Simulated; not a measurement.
# interstitial Na in SrH3Pd: molecular dynamics, part 2 of 3

The plan is to see whether the interstitial stays in its void or moves on. The start is relaxed first. Runs: 170 steps of 0.75 fs under a Nosé-Hoover thermostat at 1500 K; 240 steps of 0.75 fs under a Langevin thermostat at 2100 K. The host cell (Pm-3m) has 20 atoms; the extra atom is the last.

DFT LDA, plane waves, PAW, scalar-relativistic, no spin polarisation. The steps go on from the part before.

## (5) More of the same log: dynamics from the start

The log, continued, shortened:

```text
md step    39: t =    29.25 fs  T =  1003.1 K  F+E_penalty+E_count = -42816.55734118 eV  E_kin = 2.593204 eV  conserved = -42814.21813329 eV  (4 SCF iters)
[...]
md step    58: t =    43.50 fs  T =   964.1 K  F+E_penalty+E_count = -42816.10758317 eV  E_kin = 2.492307 eV  conserved = -42814.22140525 eV  (4 SCF iters)
[...]
  atom   4  H      0.45418923     0.39327938    -0.61021383
  atom   5  Pd    -0.71409347     3.40408158    -0.20663101
  atom   6  Sr     0.80094731     1.31702556    -0.47090792
  atom   7  H      0.37883781     0.95854607    -0.68100650
  atom   8  H      0.76158145    -0.10786874    -0.94933558
[...]
--- MD trajectory: 170 steps, t = 0.0 → 127.5 fs ---
  final state: T = 2421.7 K   F+E_penalty+E_count = -42812.99297681 eV   E_kin = 6.260517 eV
  conserved energy: peak-to-peak 2.188e-2 eV (1.042e-3 eV/atom) over 127.5 fs
```

Wall time 15 min (1 thread of Arm Neoverse V1, shared host); peak memory 0.65 GiB.

## (6) What the atoms did

The trajectory, every 9 steps (energies from step 0); msd is the mean square displacement from the start, the centre of mass held:

| time (fs) | T (K) | potential energy change (meV/atom) | conserved energy change (meV/atom) | msd H (Å²) | msd Na (Å²) | msd Sr (Å²) | msd Pd (Å²) |
| --- | --- | --- | --- | --- | --- | --- | --- |
| 0.0 | 1500 | 0.0 | 0.00 | 0.000 | 0.000 | 0.000 | 0.000 |
| 6.8 | 886 | 76.1 | 0.29 | 0.134 | 0.003 | 0.001 | 0.002 |
| 13.5 | 835 | 83.6 | 0.12 | 0.224 | 0.013 | 0.005 | 0.006 |
| 20.2 | 877 | 81.7 | 0.12 | 0.190 | 0.024 | 0.012 | 0.014 |
| 27.0 | 978 | 74.2 | 0.09 | 0.116 | 0.028 | 0.021 | 0.025 |
| 33.8 | 944 | 85.5 | 0.09 | 0.096 | 0.024 | 0.031 | 0.037 |
| 40.5 | 877 | 101.4 | 0.13 | 0.112 | 0.020 | 0.042 | 0.051 |
| 47.2 | 750 | 126.9 | 0.30 | 0.132 | 0.021 | 0.053 | 0.065 |
| 54.0 | 848 | 124.7 | 0.11 | 0.157 | 0.032 | 0.065 | 0.078 |
| 60.8 | 962 | 123.1 | 0.14 | 0.160 | 0.058 | 0.077 | 0.088 |
| 67.5 | 986 | 137.7 | 0.16 | 0.194 | 0.101 | 0.090 | 0.099 |
| 74.2 | 948 | 158.3 | 0.08 | 0.267 | 0.157 | 0.102 | 0.107 |
| 81.0 | 755 | 199.2 | 0.38 | 0.293 | 0.203 | 0.113 | 0.114 |
| 87.8 | 1132 | 173.5 | 0.25 | 0.219 | 0.210 | 0.126 | 0.120 |
| 94.5 | 1505 | 157.3 | 0.09 | 0.221 | 0.183 | 0.140 | 0.124 |
| 101.2 | 1606 | 179.0 | 0.34 | 0.318 | 0.145 | 0.155 | 0.127 |
| 108.0 | 1726 | 204.4 | 0.60 | 0.369 | 0.138 | 0.172 | 0.132 |
| 114.8 | 2380 | 166.6 | 0.24 | 0.366 | 0.182 | 0.193 | 0.139 |
| 121.5 | 2023 | 255.8 | 0.89 | 0.438 | 0.264 | 0.219 | 0.152 |
| 127.5 | 2422 | 243.1 | 0.76 | 0.376 | 0.353 | 0.244 | 0.168 |

time (fs), T (K) and a bar:
```
      0.0       1500 #############
      5.2       1075 #####
     11.2        802 #
     16.5        874 ##
     22.5        878 ##
     27.8        992 ####
     33.0        962 ###
     39.0        818 #
     44.2        940 ###
     50.2        773 
     55.5        829 #
     60.8        962 ###
     66.8       1028 #####
     72.0        860 ##
     77.2        878 ##
     83.2        876 ##
     88.5       1145 #######
     94.5       1505 #############
     99.8       1488 #############
    105.0       1802 ##################
    111.0       1866 ####################
    116.2       2450 ##############################
    122.2       2108 ########################
    127.5       2422 #############################
```

Pair distribution over the second half of the run:

| r (Å) | g H–H | g Sr–H | g H–Pd |
| --- | --- | --- | --- |
| 0.68 | 0.00 | 0.00 | 0.00 |
| 0.84 | 0.00 | 0.00 | 0.00 |
| 1.00 | 0.00 | 0.00 | 0.00 |
| 1.16 | 0.00 | 0.00 | 0.00 |
| 1.32 | 0.00 | 0.00 | 0.02 |
| 1.48 | 0.00 | 0.00 | 1.21 |
| 1.64 | 0.04 | 0.00 | 3.52 |
| 1.80 | 0.14 | 0.00 | 4.02 |
| 1.96 | 0.24 | 0.15 | 2.69 |
| 2.12 | 0.57 | 0.89 | 1.62 |
| 2.28 | 1.47 | 2.46 | 0.76 |
| 2.44 | 1.97 | 3.31 | 0.54 |
| 2.60 | 1.83 | 2.97 | 0.35 |

First peaks of g(r) (not always the tallest), and, where a minimum follows, the mean number of second-named atoms round a first-named one up to the next minimum:

| pair | peak (Å) | height | minimum (Å) | neighbours |
| --- | --- | --- | --- | --- |
| H–Pd | 1.72 | 4.1 | - | - |

Maxima of the velocity power spectrum (cm⁻¹, relative height; resolution about 520 cm⁻¹): 650 (66).

## (7) Frames from the trajectory

Extended XYZ, with forces in eV/Å:

```xyz
21
Lattice="-3.828 3.828 3.828 3.828 -3.828 3.828 3.828 3.828 -3.828" Properties=species:S:1:pos:R:3:forces:R:3 pbc="T T T" time_fs=25.5 T=939 dE=1.6315
Sr    2.321    2.012    1.845    0.261    0.068   -0.029
H     2.127   -0.390   -0.101    0.017    0.401   -0.060
H     0.400    1.618   -0.003   -0.331    0.362   -0.316
H    -0.161   -0.188    1.965   -0.137   -0.654   -1.093
Pd   -0.050   -0.166    0.008    0.106    0.481    0.009
Sr    1.751    1.923   -1.888    0.701   -0.559   -0.238
H     1.732    0.001    3.639    0.261   -0.074    0.081
H     0.401    1.996    3.780   -0.229   -0.193    0.267
H     0.097    0.087    5.602   -0.387   -0.133    0.099
Pd   -0.048    0.023    3.590    0.478   -0.436    2.369
Sr    1.754   -1.854    1.862    0.857   -0.307    0.284
H     2.044    3.972   -0.004   -0.211   -0.166   -0.247
H     0.005    5.369    0.322   -0.464    1.085   -0.596
H     0.431    3.759    1.727   -0.402   -0.076    0.169
Pd    0.042    3.721   -0.009   -0.067   -0.730    0.340
Sr   -2.499    1.853    1.946    0.742    0.237   -0.133
H     5.586    0.328    0.060    0.593   -0.377   -0.046
H     3.827    1.988   -0.175   -0.260   -0.400    0.181
H     3.674   -0.189    1.945    0.140    0.237    0.145
Pd    3.941   -0.095   -0.014   -0.636    0.018   -0.492
Na   -0.008    1.695    1.889   -1.034    1.214   -0.693
21
Lattice="-3.828 3.828 3.828 3.828 -3.828 3.828 3.828 3.828 -3.828" Properties=species:S:1:pos:R:3:forces:R:3 pbc="T T T" time_fs=51.0 T=801 dE=2.6359
Sr    2.316    2.159    1.781   -0.790   -0.445   -0.233
H     1.696    0.357    0.123   -0.211   -0.620    0.019
H    -0.437    1.839   -0.389    0.742    0.398    0.552
H    -0.510   -0.172    1.904    0.230   -0.354   -0.776
Pd   -0.050   -0.290    0.046   -0.510    1.055   -0.181
Sr    1.654    1.924   -1.829    0.462   -1.404   -0.656
H     2.220   -0.176    4.175   -0.352    0.007   -0.344
H    -0.334    1.751    4.082    0.474    0.143   -0.725
H    -0.118    0.237    5.715    0.239   -0.540    0.184
Pd   -0.052    0.026    3.479   -0.352    0.170    2.382
Sr    1.694   -1.774    1.868    0.430   -0.312    0.166
H     1.798    3.593   -0.228    0.121    0.448    0.355
H    -0.511    5.321   -0.038    0.814    0.825    0.209
H    -0.005    3.983    1.893    0.411   -0.344    0.408
Pd    0.123    3.680    0.012   -2.108   -0.115    0.452
Sr   -2.519    1.839    1.986    0.389    0.624   -0.204
H     5.684   -0.397   -0.017    0.831    0.175    0.035
H     3.712    2.158   -0.105    0.418   -0.461   -0.177
H     3.856   -0.040    1.782   -0.269   -0.156   -0.015
Pd    4.075   -0.123    0.029   -1.672    0.011   -0.809
Na   -0.155    1.756    1.761    0.706    0.896   -0.643
21
Lattice="-3.828 3.828 3.828 3.828 -3.828 3.828 3.828 3.828 -3.828" Properties=species:S:1:pos:R:3:forces:R:3 pbc="T T T" time_fs=76.5 T=921 dE=3.5220
Sr    2.270    2.290    1.682    0.587   -0.670    0.380
H     2.163   -0.236   -0.191   -0.593    0.136    0.179
H     0.026    2.125   -0.375   -0.644   -0.702   -0.005
H    -0.564   -0.349    1.808    0.354    0.274    0.621
Pd   -0.074   -0.381    0.099    1.351    0.376    0.044
Sr    1.583    1.826   -1.802    1.391   -0.939   -0.724
H     1.847    0.351    2.987   -0.514   -0.318    0.600
H     0.406    1.859    3.778   -0.308    0.501   -0.240
H     0.345   -0.066    5.092   -0.257    0.069    0.206
Pd   -0.077    0.021    3.458    0.580    1.224   -0.084
Sr    1.708   -1.721    1.900    1.160   -0.338    0.417
H     2.050    4.242    0.097    0.070   -0.646   -0.316
H     0.342    5.461    0.056   -0.986    0.163    0.611
H     0.566    3.816    2.145   -0.444    0.088   -0.282
Pd    0.138    3.672    0.056    0.075    3.220   -1.572
Sr   -2.496    1.855    2.009    0.457   -0.391   -0.321
H     6.012   -0.240    0.241   -1.551    0.181   -0.258
H     3.860    1.419    0.081   -0.050    1.254   -0.430
H     3.713    0.016    1.768    0.097   -0.401   -0.093
Pd    4.152   -0.151    0.043   -0.946   -1.060   -0.548
Na   -0.210    1.975    1.476    0.172   -2.019    1.816
21
Lattice="-3.828 3.828 3.828 3.828 -3.828 3.828 3.828 3.828 -3.828" Properties=species:S:1:pos:R:3:forces:R:3 pbc="T T T" time_fs=102.0 T=1662 dE=3.7022
Sr    2.226    2.391    1.580   -0.069   -1.100    0.763
H     1.529    0.209    0.319   -0.328   -0.164   -0.371
H    -0.094    2.342   -0.325   -0.267   -1.615   -0.610
H    -0.366   -0.461    1.717   -0.030    0.214    1.768
Pd   -0.103   -0.456    0.161   -1.056   -0.370   -1.516
Sr    1.586    1.625   -1.816    0.307   -0.139   -0.190
H     1.583   -0.041    3.936    0.130    0.025   -0.280
H    -0.234    1.703    3.289    0.117    1.074    1.235
H    -0.329    0.300    5.285    0.524    0.186   -0.051
Pd   -0.095    0.079    3.484   -0.401   -1.036    0.298
Sr    1.815   -1.691    1.949    0.582   -0.218   -0.240
H     1.800    3.643   -0.490    0.324    0.465    0.397
H    -1.155    5.665    0.108    1.489    0.435   -0.634
H    -0.311    3.891    1.712    0.428    0.052    0.663
Pd    0.125    3.799    0.036   -1.133    2.896   -0.253
Sr   -2.462    1.864    2.038   -0.562    0.193   -0.395
H     6.003    0.626   -0.191   -0.375   -0.818    0.415
H     3.768    2.118   -0.418   -0.103   -0.021    0.658
H     3.811   -0.264    1.907    0.132    0.500   -0.674
Pd    4.163   -0.184    0.009   -0.103    0.347   -0.251
Na   -0.159    1.803    1.486    0.394   -0.906   -0.734
21
Lattice="-3.828 3.828 3.828 3.828 -3.828 3.828 3.828 3.828 -3.828" Properties=species:S:1:pos:R:3:forces:R:3 pbc="T T T" time_fs=127.5 T=2422 dE=5.1051
Sr    2.177    2.462    1.503    0.756   -1.282    0.218
H     1.553    0.169    0.018   -0.653   -0.679    0.737
H     0.115    2.252   -0.051    0.373    0.777   -1.110
H    -0.842   -0.559    2.230    0.454    0.393   -0.610
Pd   -0.210   -0.554    0.209   -0.714    3.404   -0.207
Sr    1.673    1.341   -1.867    0.801    1.317   -0.471
H     2.227   -0.563    4.297    0.379    0.959   -0.681
H    -0.378    2.039    4.118    0.762   -0.108   -0.949
H    -0.025   -0.009    5.369    0.179    0.380    0.113
Pd   -0.141    0.161    3.587   -0.338   -0.775    1.668
Sr    1.996   -1.668    2.003    0.479    0.285    0.025
H     1.745    4.481    0.263   -0.012   -0.688   -0.859
H     0.256    5.761    0.113    0.827   -3.630    0.244
H     0.622    3.947    1.705   -1.175    0.233    0.951
Pd    0.035    4.060   -0.028   -0.579   -1.779    1.405
Sr   -2.434    1.894    2.062    0.613   -0.142   -0.862
H     5.863   -0.237   -0.079   -0.756    0.220   -0.132
H     4.541    2.138   -0.171   -1.431   -0.073    0.723
H     3.343    0.397    1.594    0.591   -0.457    0.018
Pd    4.137   -0.198   -0.076   -0.501    0.399   -0.139
Na    0.014    1.331    1.561   -0.056    1.245   -0.084
```

Reading of run 1. Against a set 1500 K the second half averages 1493 K, going from 1107 to 2422 K over that half. The conserved energy strays from its start by at most 0.99 meV/atom, 0.7 % of the mean kinetic energy, so a step of 0.75 fs is short enough over this time. The interstitial Na21 strays up to 0.67 Å from where this run began and ends 0.67 Å from it (the host's drift taken out), so it has kept its site.

## (8) Run 2

240 steps of 0.75 fs under a Langevin thermostat at 2100 K, starting from the last frame of an earlier run, with new velocities.

input.yaml reads:

```yaml
accuracy: low
crystal:
  lattice:
    - [-3.828193, 3.828193, 3.828193]
    - [3.828193, -3.828193, 3.828193]
    - [3.828193, 3.828193, -3.828193]
  atoms:
    - { symbol: Sr, position: [0.51789262, 0.48062158, 0.60591701] }
    - { symbol: H, position: [0.02450992, 0.20524961, 0.22492184] }
    - { symbol: H, position: [0.28755179, 0.0084175, 0.30924638] }
    - { symbol: H, position: [0.21833685, 0.18136395, -0.18288247] }
    - { symbol: Pd, position: [-0.04514132, -0.00013076, -0.09974017] }
    - { symbol: Sr, position: [-0.06864669, -0.02535018, 0.39368569] }
    - { symbol: H, position: [0.4876037, 0.85200902, 0.21725834] }
    - { symbol: H, position: [0.80418407, 0.48842684, 0.21693639] }
    - { symbol: H, position: [0.70005743, 0.69799446, -0.0044277] }
    - { symbol: Pd, position: [0.48961272, 0.45007562, 0.00261206] }
    - { symbol: Sr, position: [0.0437099, 0.52223559, 0.04276754] }
    - { symbol: H, position: [0.61959063, 0.26233846, 0.81318576] }
    - { symbol: H, position: [0.7672404, 0.04821152, 0.78588208] }
    - { symbol: H, position: [0.7381893, 0.30388871, 0.59673094] }
    - { symbol: Pd, position: [0.52653663, 0.00086343, 0.53481173] }
    - { symbol: Sr, position: [0.51671933, -0.04859593, -0.07047682] }
    - { symbol: H, position: [-0.04130185, 0.7554251, 0.73486019] }
    - { symbol: H, position: [0.256885, 0.57071883, 0.87233302] }
    - { symbol: H, position: [0.26010496, 0.6448965, 0.48856803] }
    - { symbol: Pd, position: [-0.03574404, 0.53041511, 0.51445675] }
    - { symbol: Na, position: [0.37783236, 0.20576831, 0.1757046] }
basis:
  ecutwfc: 420.0
kpoints:
  mp_grid: { grid: [2, 2, 2] }
hamiltonian:
  xc: lda
scf:
  occupations: { method: fermi_dirac, width: 0.15 }
  lower_state_search: "off"
md:
  timestep: 0.75
  n_steps: 240
  ensemble: nvt_langevin
  temperature: 2100.0
  initial_velocities: maxwell_boltzmann
  seed: 458771
  friction: 0.05
```

Command:

```console
$ dft run input.yaml --threads 1 --pin off --max-ram 3072MiB --backend cpu --events-out ev --progress --plain --runs-dir out
```

What it wrote, shortened:

```text
Warning: md: disabling space-group detection — thermal motion breaks the input geometry's symmetry, so no spatial operation reduces the k-mesh or symmetrises the density; time reversal is kept, so that k and −k are solved as one point where they differ and the mesh holds both, and exact [...]
Warning: RAYON_NUM_THREADS=1 ignored (pool sized by the plan → 1); use --threads N
band count auto-derived: 89 (N_el = 133.0; filled up to band 67; 88 by the electrons, moments and atoms)
[...]
[... 2 set-up lines as earlier in the session ...]
[...]
md step    10: t =     7.50 fs  T =  1611.2 K  F+E_penalty+E_count = -42811.29540765 eV  E_kin = 4.373618 eV  (8 SCF iters)
[...]
md step    20: t =    15.00 fs  T =  2934.0 K  F+E_penalty+E_count = -42812.76058318 eV  E_kin = 7.964127 eV  (8 SCF iters)
[...]
md step    30: t =    22.50 fs  T =  2116.4 K  F+E_penalty+E_count = -42811.41804684 eV  E_kin = 5.744859 eV  (9 SCF iters)
[...]
md step    38: t =    28.50 fs  T =  2166.5 K  F+E_penalty+E_count = -42811.10833039 eV  E_kin = 5.880893 eV  (7 SCF iters)
md step    39: t =    29.25 fs  T =  2110.2 K  F+E_penalty+E_count = -42811.17631936 eV  E_kin = 5.727999 eV  (7 SCF iters)
```

## (9) The output, continued: dynamics from the last frame of the run before

Output, continued, shortened:

```text
md step    40: t =    30.00 fs  T =  2018.8 K  F+E_penalty+E_count = -42811.34541524 eV  E_kin = 5.479905 eV  (8 SCF iters)
[...]
md step    62: t =    46.50 fs  T =  1757.0 K  F+E_penalty+E_count = -42812.79416044 eV  E_kin = 4.769412 eV  (7 SCF iters)
[...]
md step    84: t =    63.00 fs  T =  1888.2 K  F+E_penalty+E_count = -42812.77932714 eV  E_kin = 5.125414 eV  (7 SCF iters)
[...]
  atom   3  H     -0.41017048    -0.20344267     0.14978914
  atom   4  H     -0.29194137    -0.04076155     0.02511359
  atom   5  Pd     0.34125761     0.56606340    -3.19022418
  atom   6  Sr     0.39069343    -0.53588919     1.06892446
  atom   7  H     -0.69510389     0.47447734    -0.56726309
  atom   8  H      0.89287994    -0.27619706    -0.93949576
[...]
--- MD trajectory: 240 steps, t = 0.0 → 180.0 fs ---
  final state: T = 2185.5 K   F+E_penalty+E_count = -42811.36738060 eV   E_kin = 5.932365 eV
```

Wall time 27 min (1 thread of Arm Neoverse V1, shared host); peak memory 0.66 GiB.

[end of part 2 of 3]
